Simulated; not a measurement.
# NbMoS4: from a guess to a relaxed structure

Aim: relax a trial structure of NbMoS4 and see where it ends.

Computed with an electronic-structure code (DFT PBE, scalar-relativistic, plane waves, PAW, unless a step's input says otherwise).

## Step 1: The structure to begin with

The structure is cubic, space group F-43m (No. 216). Conventional cell: a = 7.755 Å, b = 7.755 Å, c = 7.755 Å, α = 90.00°, β = 90.00°, γ = 90.00°. Nb (site symmetry -43m) is surrounded by 12 S at 3.21 Å and 4 Mo at 3.36 Å. Mo (site symmetry -43m) is surrounded by 12 S at 3.22 Å and 4 Nb at 3.36 Å. S (site symmetry 3m) has 6 S at 2.74 to 2.75 Å and 3 Nb at 3.21 Å and 3 Mo at 3.22 Å as nearest neighbours.

As a file:

```cif
data_structure
_symmetry_space_group_name_H-M 'P 1'
_symmetry_Int_Tables_number 1
_cell_length_a 5.4837
_cell_length_b 5.4837
_cell_length_c 5.4837
_cell_angle_alpha 60.000
_cell_angle_beta 60.000
_cell_angle_gamma 60.000
_cell_volume 116.60
loop_
_atom_site_label
_atom_site_type_symbol
_atom_site_fract_x
_atom_site_fract_y
_atom_site_fract_z
_atom_site_occupancy
Nb1 Nb 0.00000 0.00000 0.00000 1
Mo1 Mo 0.75000 0.75000 0.75000 1
S1 S 0.37485 0.37485 0.87546 1
S2 S 0.37485 0.87546 0.37485 1
S3 S 0.37485 0.37485 0.37485 1
S4 S 0.87546 0.37485 0.37485 1
```

The cell is invented: species swapped into a database cell of ScInCu4 (F-43m, No. 216), with Nb on the Sc sites, Mo on the In sites and S on the Cu sites. Its size is a rough estimate.

## Step 2: A first look at the guess

The input, input.yaml:

```yaml
crystal:
  lattice:
    - [0.0, 3.87753654, 3.87753654]
    - [3.87753654, 0.0, 3.87753654]
    - [3.87753654, 3.87753654, 0.0]
  atoms:
    - { symbol: Nb, position: [0.0, 0.0, 0.0] }
    - { symbol: Mo, position: [0.75, 0.75, 0.75], spin: 1.0 }
    - { symbol: S, position: [0.3748467, 0.3748467, 0.87545991] }
    - { symbol: S, position: [0.3748467, 0.87545991, 0.3748467] }
    - { symbol: S, position: [0.3748467, 0.3748467, 0.3748467] }
    - { symbol: S, position: [0.87545991, 0.3748467, 0.3748467] }
basis:
  ecutwfc: 420
kpoints:
  mp_grid: { grid: [4, 4, 4] }
hamiltonian:
  xc: pbe
scf:
  occupations: { method: gaussian, width: 0.1 }
  lower_state_search: "off"
output:
  forces: true
  stress: true
  eigenvalues: true
  populations: true
magnetization:
  spin_polarized: true
```

On the command line:

```console
dft run input.yaml --threads 1 --pin off --max-ram 2560MiB --backend cpu --events-out ev --progress --plain --runs-dir out
```

The program printed:

```text
Warning: RAYON_NUM_THREADS=1 ignored (pool sized by the plan → 1); use --threads N
Engine: dft, x86_64-unknown-linux-gnu
Pseudopotentials: kind: paw
Pseudopotential: Nb, paw, valence charge 13, recommended cutoff 420 eV (normal), Nb.paw
Pseudopotential: Mo, paw, valence charge 14, recommended cutoff 420 eV (normal), Mo.paw
Pseudopotential: S, paw, valence charge 6, recommended cutoff 420 eV (normal), S.paw
Functional definition: PBE
  parameter kappa = 0.804
  parameter beta = 0.06672455060314922
  exchange = pbe_x(kappa = kappa, mu = beta*pi^2/3)
  correlation = pbe_c(beta = beta)
Crystal: 6 atoms, lattice volume = 116.600 Å³
Basis set: ecut = 420 eV, 2229 PW (Γ), exchange–correlation on 80×80×80 points (8 copies of the dense FFT grid, shifted against one another)
Bands: 32, of which v1, the nominal top of the filled ones, is band 26 counted from 1 (25 counted from 0)
Symmetry: 24 space group operations
Space group: F-43m (ITA 216), of the structure as read, at distance tolerance 4.9e-5 Å
Magnetic group: BNS 216.74 (UNI 1576), of the structure as read, at distance tolerance 4.9e-5 Å
k-points: 8 of 64 (time reversal used)
Non-local potential: Nb, projectors of the file, l = 0: 3, l = 1: 2, l = 2: 2, l = 3: 1
Non-local potential: Mo, projectors of the file, l = 0: 3, l = 1: 2, l = 2: 2, l = 3: 1
Non-local potential: S, projectors of the file, l = 0: 2, l = 1: 2, l = 2: 2
PAW form: soft (Blöchl's): semilocal exchange-correlation on the pseudo side does not see the compensation charge
PAW one-centre angular grid: Nb, 590 points (default); XC on 64 Gauss nodes
PAW one-centre angular grid: Mo, 590 points (default); XC on 64 Gauss nodes
PAW one-centre angular grid: S, 110 points (default); XC on 64 Gauss nodes
Initial density: superposition of atomic densities (chi_scale 0.1, normalization cell, long waves kept (reshape's long-wave potential 0.00 eV rms))
Starting moments: Σ|m| = 1 μB on 1 of 6 sites
Initial wavefunctions: pseudopotential atomic-orbital guess
Functional: x = pbe(κ = 0.804, μ = 0.2195149727645171), c = pbe(β = 0.06672455060314922)
SCF iter   1: F=—  HF=-13112.555613 eV  |F-HF|=—  |Δ(HF+E_count)|=         —  Δρ=7.66e-2 (↑7.66e-2 ↓4.86e-2)  dr2=5.12e1  dr2_m=3.24e-1  M=0.240 μB ∫|m|=0.350 μB  β_m=0.30  ethr=3.10e-3  ⟨swp⟩=5.2  Hψ=1818  notcnv=0
preconditioner: auto → Kerker (q_TF=auto, 2.377 Å⁻¹)  [metal: Δε(μ)=0.023 eV  Ē_g=6.452 eV  σ=0.100 eV  W_gap=0.13  n_scr=26 (ndim 8)  ℏωp=20.3 eV  f_vac=0.000  D(μ)=8.47/eV (n_scr^D=112)]
spin=Collinear: Kerker preconditioning applied to the charge; magnetization (m = ρ↑ − ρ↓) channel mixes plain (no charge-response kernel on spin).
SCF iter   2: F=—  HF=-13109.284522 eV  |F-HF|=—  |Δ(HF+E_count)|=    3.27e0  Δρ=3.59e-2 (↑3.19e-2 ↓3.59e-2)  dr2=1.40e1  dr2_m=4.07e-2  M=0.506 μB ∫|m|=0.762 μB  β_m=0.30  ethr=3.10e-3  ⟨swp⟩=3.1  Hψ=1270  notcnv=0  defer=11
SCF iter   3: F=—  HF=-13108.539519 eV  |F-HF|=—  |Δ(HF+E_count)|=   7.45e-1  Δρ=1.68e-2 (↑1.68e-2 ↓1.28e-2)  dr2=1.53e0  dr2_m=2.58e-2  M=0.520 μB ∫|m|=0.793 μB  β_m=0.30  ethr=3.10e-3  ⟨swp⟩=2.4  Hψ=874  notcnv=0  defer=10
SCF iter   4: F=—  HF=-13112.132560 eV  |F-HF|=—  |Δ(HF+E_count)|=    3.59e0  Δρ=7.37e-2 (↑6.63e-2 ↓7.37e-2)  dr2=5.82e1  dr2_m=2.35e-2  M=0.247 μB ∫|m|=0.634 μB  β_m=0.30  ethr=3.00e-3  ⟨swp⟩=3.2  Hψ=1324  notcnv=0  defer=13
SCF iter   5: F=—  HF=-13108.342334 eV  |F-HF|=—  |Δ(HF+E_count)|=    3.79e0  Δρ=5.95e-3 (↑5.95e-3 ↓5.63e-3)  dr2=1.97e-1  dr2_m=8.04e-3  M=0.376 μB ∫|m|=0.773 μB  β_m=1.00  ethr=3.00e-3  ⟨swp⟩=3.2  Hψ=1284  notcnv=0  defer=10
SCF iter   6: F=—  HF=-13108.389464 eV  |F-HF|=—  |Δ(HF+E_count)|=   4.71e-2  Δρ=1.18e-2 (↑1.18e-2 ↓7.89e-3)  dr2=1.16e0  dr2_m=4.96e-3  M=0.396 μB ∫|m|=0.962 μB  β_m=1.00  ethr=3.85e-4  ⟨swp⟩=2.6  Hψ=1129  notcnv=0  defer=19
SCF iter   7: F=—  HF=-13108.331796 eV  |F-HF|=—  |Δ(HF+E_count)|=   5.77e-2  Δρ=4.67e-3 (↑1.54e-3 ↓4.67e-3)  dr2=1.12e-1  dr2_m=3.59e-3  M=0.379 μB ∫|m|=1.126 μB  β_m=1.00  ethr=3.85e-4  ⟨swp⟩=2.4  Hψ=730  notcnv=0  defer=19
SCF iter   8: F=—  HF=-13108.338071 eV  |F-HF|=—  |Δ(HF+E_count)|=   6.28e-3  Δρ=3.00e-3 (↑3.00e-3 ↓2.67e-3)  dr2=4.73e-2  dr2_m=4.42e-3  M=0.436 μB ∫|m|=1.305 μB  β_m=1.00  ethr=2.19e-4  ⟨swp⟩=1.6  Hψ=580  notcnv=0  defer=18
SCF iter   9: F=—  HF=-13108.340976 eV  |F-HF|=—  |Δ(HF+E_count)|=   2.90e-3  Δρ=3.20e-3 (↑1.54e-3 ↓3.20e-3)  dr2=1.01e-2  dr2_m=5.94e-3  M=0.470 μB ∫|m|=1.523 μB  β_m=1.00  ethr=9.27e-5  ⟨swp⟩=1.8  Hψ=565  notcnv=0  defer=18
SCF iter  10: F=—  HF=-13108.349210 eV  |F-HF|=—  |Δ(HF+E_count)|=   8.23e-3  Δρ=2.69e-3 (↑2.37e-3 ↓2.69e-3)  dr2=1.05e-3  dr2_m=6.78e-3  M=0.513 μB ∫|m|=1.754 μB  β_m=1.00  ethr=1.97e-5  ⟨swp⟩=1.9  Hψ=629  notcnv=0  defer=15
SCF iter  11: F=—  HF=-13108.359157 eV  |F-HF|=—  |Δ(HF+E_count)|=   9.95e-3  Δρ=2.60e-3 (↑2.60e-3 ↓2.37e-3)  dr2=8.64e-4  dr2_m=6.52e-3  M=0.554 μB ∫|m|=1.985 μB  β_m=1.00  ethr=2.06e-6  ⟨swp⟩=2.2  Hψ=931  notcnv=0  defer=15
SCF iter  12: F=—  HF=-13108.369675 eV  |F-HF|=—  |Δ(HF+E_count)|=   1.05e-2  Δρ=2.66e-3 (↑2.46e-3 ↓2.66e-3)  dr2=9.94e-4  dr2_m=6.92e-3  M=0.580 μB ∫|m|=2.227 μB  β_m=1.00  ethr=1.69e-6  ⟨swp⟩=2.2  Hψ=931  notcnv=0  defer=15
SCF iter  13: F=—  HF=-13108.380865 eV  |F-HF|=—  |Δ(HF+E_count)|=   1.12e-2  Δρ=2.75e-3 (↑2.41e-3 ↓2.75e-3)  dr2=3.21e-3  dr2_m=6.83e-3  M=0.601 μB ∫|m|=2.468 μB  β_m=1.00  ethr=1.69e-6  ⟨swp⟩=2.3  Hψ=967  notcnv=0  defer=15
SCF iter  14: F=—  HF=-13108.393457 eV  |F-HF|=—  |Δ(HF+E_count)|=   1.26e-2  Δρ=3.12e-3 (↑2.80e-3 ↓3.12e-3)  dr2=1.73e-2  dr2_m=7.59e-3  M=0.619 μB ∫|m|=2.716 μB  β_m=1.00  ethr=1.69e-6  ⟨swp⟩=2.4  Hψ=926  notcnv=0  defer=15
SCF iter  15: F=—  HF=-13108.404347 eV  |F-HF|=—  |Δ(HF+E_count)|=   1.09e-2  Δρ=2.86e-3 (↑2.86e-3 ↓2.82e-3)  dr2=1.62e-2  dr2_m=6.85e-3  M=0.649 μB ∫|m|=2.946 μB  β_m=1.00  ethr=1.69e-6  ⟨swp⟩=2.4  Hψ=979  notcnv=0  defer=15
SCF iter  16: F=—  HF=-13108.414629 eV  |F-HF|=—  |Δ(HF+E_count)|=   1.03e-2  Δρ=2.80e-3 (↑2.80e-3 ↓2.64e-3)  dr2=1.59e-2  dr2_m=6.11e-3  M=0.688 μB ∫|m|=3.158 μB  β_m=1.00  ethr=1.69e-6  ⟨swp⟩=2.4  Hψ=932  notcnv=0  defer=15
SCF iter  17: F=—  HF=-13108.425530 eV  |F-HF|=—  |Δ(HF+E_count)|=   1.09e-2  Δρ=3.23e-3 (↑3.23e-3 ↓2.73e-3)  dr2=2.91e-2  dr2_m=6.18e-3  M=0.737 μB ∫|m|=3.362 μB  β_m=1.00  ethr=1.69e-6  ⟨swp⟩=2.2  Hψ=927  notcnv=0  defer=16
SCF iter  18: F=—  HF=-13108.433844 eV  |F-HF|=—  |Δ(HF+E_count)|=   8.31e-3  Δρ=3.26e-3 (↑3.26e-3 ↓2.39e-3)  dr2=2.89e-2  dr2_m=5.24e-3  M=0.796 μB ∫|m|=3.541 μB  β_m=1.00  ethr=1.69e-6  ⟨swp⟩=2.2  Hψ=928  notcnv=0  defer=17
SCF iter  19: F=—  HF=-13108.442183 eV  |F-HF|=—  |Δ(HF+E_count)|=   8.34e-3  Δρ=3.57e-3 (↑3.57e-3 ↓2.33e-3)  dr2=3.87e-2  dr2_m=4.91e-3  M=0.863 μB ∫|m|=3.708 μB  β_m=1.00  ethr=1.69e-6  ⟨swp⟩=2.3  Hψ=900  notcnv=0  defer=17
SCF iter  20: F=—  HF=-13108.449635 eV  |F-HF|=—  |Δ(HF+E_count)|=   7.45e-3  Δρ=3.83e-3 (↑3.83e-3 ↓2.36e-3)  dr2=4.94e-2  dr2_m=4.49e-3  M=0.933 μB ∫|m|=3.860 μB  β_m=1.00  ethr=1.69e-6  ⟨swp⟩=2.2  Hψ=854  notcnv=0  defer=17
SCF iter  21: F=—  HF=-13108.455785 eV  |F-HF|=—  |Δ(HF+E_count)|=   6.15e-3  Δρ=3.99e-3 (↑3.99e-3 ↓2.37e-3)  dr2=5.86e-2  dr2_m=3.90e-3  M=1.002 μB ∫|m|=3.996 μB  β_m=1.00  ethr=1.69e-6  ⟨swp⟩=2.3  Hψ=812  notcnv=0  defer=17
SCF iter  22: F=—  HF=-13108.461186 eV  |F-HF|=—  |Δ(HF+E_count)|=   5.40e-3  Δρ=4.32e-3 (↑4.32e-3 ↓2.35e-3)  dr2=7.13e-2  dr2_m=3.47e-3  M=1.072 μB ∫|m|=4.116 μB  β_m=1.00  ethr=1.69e-6  ⟨swp⟩=2.1  Hψ=796  notcnv=0  defer=17
SCF iter  23: F=—  HF=-13108.480324 eV  |F-HF|=—  |Δ(HF+E_count)|=   1.91e-2  Δρ=6.68e-3 (↑6.68e-3 ↓3.98e-3)  dr2=2.01e-1  dr2_m=5.95e-3  M=1.146 μB ∫|m|=4.264 μB  β_m=1.00  ethr=1.69e-6  ⟨swp⟩=2.1  Hψ=932  notcnv=0  defer=17
SCF iter  24: F=—  HF=-13108.458100 eV  |F-HF|=—  |Δ(HF+E_count)|=   2.22e-2  Δρ=9.80e-4 (↑9.80e-4 ↓9.79e-4)  dr2=4.80e-3  dr2_m=2.67e-4  M=1.159 μB ∫|m|=4.255 μB  β_m=0.30  ethr=1.69e-6  ⟨swp⟩=3.1  Hψ=1087  notcnv=0  defer=17
Mixer restart at iter 24: flushing history
spin-set hold released at iteration 24 (site moments' squared step at or under half its running peak, from the soft ceiling on): the magnetisation degrees of freedom join the quasi-Newton model from the next iteration; the mixer history was flushed
SCF iter  25: F=—  HF=-13108.459360 eV  |F-HF|=—  |Δ(HF+E_count)|=   1.26e-3  Δρ=7.85e-4 (↑4.70e-4 ↓7.85e-4)  dr2=1.90e-3  dr2_m=1.89e-4  M=1.141 μB ∫|m|=4.254 μB  β_m=0.39  ethr=1.69e-6  ⟨swp⟩=2.1  Hψ=889  notcnv=0  defer=16
SCF iter  26: F=—  HF=-13108.460279 eV  |F-HF|=—  |Δ(HF+E_count)|=   9.19e-4  Δρ=6.16e-4 (↑6.16e-4 ↓5.79e-4)  dr2=1.38e-3  dr2_m=1.84e-4  M=1.170 μB ∫|m|=4.267 μB  β_m=0.56  ethr=1.69e-6  ⟨swp⟩=1.9  Hψ=600  notcnv=0  defer=15
SCF iter  27: F=—  HF=-13108.461196 eV  |F-HF|=—  |Δ(HF+E_count)|=   9.16e-4  Δρ=4.94e-4 (↑4.15e-4 ↓4.94e-4)  dr2=6.02e-4  dr2_m=1.55e-4  M=1.177 μB ∫|m|=4.297 μB  β_m=0.54  ethr=1.69e-6  ⟨swp⟩=2.2  Hψ=814  notcnv=0  defer=15
SCF iter  28: F=—  HF=-13108.461315 eV  |F-HF|=—  |Δ(HF+E_count)|=   1.19e-4  Δρ=3.86e-4 (↑3.86e-4 ↓3.13e-4)  dr2=5.25e-5  dr2_m=1.24e-4  M=1.195 μB ∫|m|=4.310 μB  β_m=0.44  ethr=1.18e-6  ⟨swp⟩=2.0  Hψ=622  notcnv=0  defer=15
SCF iter  29: F=—  HF=-13108.461505 eV  |F-HF|=—  |Δ(HF+E_count)|=   1.90e-4  Δρ=1.85e-4 (↑1.85e-4 ↓1.56e-4)  dr2=8.67e-6  dr2_m=2.99e-5  M=1.212 μB ∫|m|=4.337 μB  β_m=0.84  ethr=1.03e-7  ⟨swp⟩=2.1  Hψ=912  notcnv=0  defer=15
SCF iter  30: F=—  HF=-13108.461564 eV  |F-HF|=—  |Δ(HF+E_count)|=   5.91e-5  Δρ=3.57e-5 (↑3.57e-5 ↓3.28e-5)  dr2=2.29e-6  dr2_m=1.03e-6  M=1.229 μB ∫|m|=4.362 μB  β_m=0.92  ethr=1.70e-8  ⟨swp⟩=2.7  Hψ=950  notcnv=0  defer=15
SCF iter  31: F=—  HF=-13108.461566 eV  |F-HF|=—  |Δ(HF+E_count)|=   1.61e-6  Δρ=1.50e-5 (↑7.47e-6 ↓1.50e-5)  dr2=4.85e-7  dr2_m=1.05e-7  M=1.229 μB ∫|m|=4.366 μB  β_m=0.96  ethr=4.49e-9  ⟨swp⟩=2.4  Hψ=884  notcnv=0  defer=15
SCF iter  32: F=—  HF=-13108.461566 eV  |F-HF|=—  |Δ(HF+E_count)|=   1.79e-7  Δρ=6.95e-6 (↑5.28e-6 ↓6.95e-6)  dr2=1.32e-7  dr2_m=2.94e-8  M=1.229 μB ∫|m|=4.367 μB  β_m=0.98  ethr=9.50e-10  ⟨swp⟩=2.2  Hψ=744  notcnv=0  defer=15
SCF iter  33: F=-13108.461566 eV  HF=-13108.461566 eV  |F-HF|=8.99e-10  |Δ(HF+E_count)|=   4.24e-8  Δρ=1.40e-6 (↑1.34e-6 ↓1.40e-6)  dr2=1.54e-9  dr2_m=1.69e-9  M=1.228 μB ∫|m|=4.368 μB  ethr=1.96e-10  ⟨swp⟩=7.4  Hψ=1804  notcnv=0
SCF 1 converged in 33 iterations: F = -13108.461566 eV  dr2 = 1.54e-9
SCF converged after 33 iterations
Magnetization: 1.2285 μB (26.1142 up, 24.8858 down)
Absolute magnetization: 4.3678 μB (∫|ρ↑−ρ↓|, with the PAW one-centre terms)
Spin contamination: 1.3961 ħ² per cell (⟨S²⟩ above its minimum at these occupations)
Per-site moments (μB) at R_I (Å): [(-1.3170610385909336, 1.326074324278661), (2.4867934430232737, 1.3263700524185233), (0.003714858952377802, 1.129618769260995), (0.0037148589523778087, 1.129618769260995), (0.003714858952377679, 1.129618769260995), (0.0037148589523777298, 1.129618769260995)]
Free energy (F): -13108.461566 eV
Harris-Foulkes:  -13108.461566 eV  (|F-HF|=8.99e-10)
Internal energy: -13108.414892 eV  (E = F + TS)
E sigma→0 (E₀):  -13108.438229 eV
Entropy (-TS):   -0.046674 eV (-7.779 meV/atom)
Fermi energy:    10.536476 eV
--- Per-component energies (eV) ---
  E_band       = -281.974785
  E_kinetic    = 1236.413158
  E_local      = -2433.630238  (includes V_loc(G=0)·N_el)
  E_nonlocal   = 386.591272
  E_hartree    = 787.553065
  E_xc         = -734.280468
  E_vxc        = -774.284602  (∫ρ·V_xc dr)
  E_paw        = -8676.483380  (= ΣΔE_a)
  E_vpaw       = -272.170920  (= ΣTr[D̂ρ^β])
  E_aug_tail   = 0.000051  (compensation charges beyond the density's cutoff)
  E_ewald      = -3674.578351
  E_smearing   = -0.046674  (= −TS)
  E_closure    = 0.000000  (closes the sum)
  Σ components = -13108.461566   (vs F -13108.461566, Δ=0.00e0)
--- Forces (eV/Å), atoms counted from 1 ---
  atom   1  Nb    -0.00000000     0.00000000    -0.00000000
  atom   2  Mo     0.00000000    -0.00000000     0.00000000
  atom   3  S     -0.05723495    -0.05723495     0.05723495
  atom   4  S     -0.05723495     0.05723495    -0.05723495
  atom   5  S      0.05723495     0.05723495     0.05723495
  atom   6  S      0.05723495    -0.05723495    -0.05723495
  max |Σ_I F_I| component: 6.94e-17 eV/Å
--- Stress (GPa, compression-positive) ---
      -11.792019       0.000000       0.000000
       -0.000000     -11.792019      -0.000000
        0.000000      -0.000000     -11.792019
  P = ⅓ Tr σ = -11.7920 GPa (-117.920 kbar)
--- Band table (eV; the first three rows and the last of 16) ---
  k-point 0 ↑: bands = ["-51.2224", "-44.8358", "-25.3667", "-25.3667", "-25.3667", "-20.7720", "-20.7720", "-20.7720", "-5.3023", "-1.4801", "-1.4801", "-1.4801", "2.6594", "4.6105", "4.6105", "4.6105", "5.4448", "5.4448", "9.0709", "9.4449", "9.4449", "9.4449", "10.5472", "10.5472", "11.0591", "11.0591", "11.0591", "11.7668", "11.7668", "11.7668", "12.4155", "12.4155"]
  k-point 1 ↑: bands = ["-51.2224", "-44.8358", "-25.3669", "-25.3668", "-25.3668", "-20.7728", "-20.7720", "-20.7720", "-5.0246", "-2.2765", "-1.5415", "-1.5415", "3.3903", "4.9202", "4.9202", "4.9255", "5.8389", "5.8389", "8.8206", "8.8206", "9.1854", "9.9233", "10.1865", "10.1865", "10.4741", "10.4741", "10.5820", "11.0906", "11.5118", "11.7560", "11.7560", "12.0439"]
  k-point 2 ↑: bands = ["-51.2224", "-44.8358", "-25.3671", "-25.3669", "-25.3669", "-20.7735", "-20.7720", "-20.7720", "-4.5861", "-3.0963", "-1.5999", "-1.5999", "3.5840", "5.1811", "5.1811", "6.6829", "7.0354", "7.0354", "7.3207", "7.3207", "7.8997", "8.7532", "9.8107", "9.8107", "10.3001", "10.3001", "10.5527", "11.1228", "11.3263", "11.3263", "12.2323", "12.2323"]
  k-point 7 ↓: bands = ["-49.6240", "-45.6600", "-23.5906", "-23.5903", "-23.5889", "-21.7162", "-21.7147", "-21.7142", "-3.9012", "-3.8607", "-1.7179", "-1.7062", "5.1953", "5.2109", "5.2404", "5.3565", "7.1180", "7.1298", "7.4875", "7.5851", "9.0921", "9.4218", "10.0209", "10.0474", "10.1460", "10.1722", "10.6508", "10.7353", "10.7875", "11.4894", "12.1904", "12.3836"]
--- Löwdin populations: 6 sites ---
  site symbol       q [e]    m [muB]
     0     Nb     12.5892    -1.6214
     1     Mo     13.6126     2.8311
     2      S      6.0900     0.0059
     3      S      6.0900     0.0059
     4      S      6.0900     0.0059
     5      S      6.0900     0.0059
  spilling = 0.008589 (of n_electrons = 51.000000)
```

It took 16 s on 1 thread of Intel Xeon Platinum 8375C at 2.90GHz (Ice Lake), shared host; peak memory 0.41 GiB.

Per atom:

```csv
atom,moment in the atom's sphere (μB),Löwdin electrons
Nb1,-1.32,12.59
Mo2,2.49,13.61
S3,0.00,6.09
S4,0.00,6.09
S5,0.00,6.09
S6,0.00,6.09
```

The Löwdin counts miss 0.44 of the 51 electrons, which the atomic orbitals do not span, so they are no charges.

From the probe: pressure -11.8 GPa, largest force 0.10 eV/Å, gap on this mesh none (metal). A cheap, loose relaxation comes first.

(Part 1 of 3 ends here.)
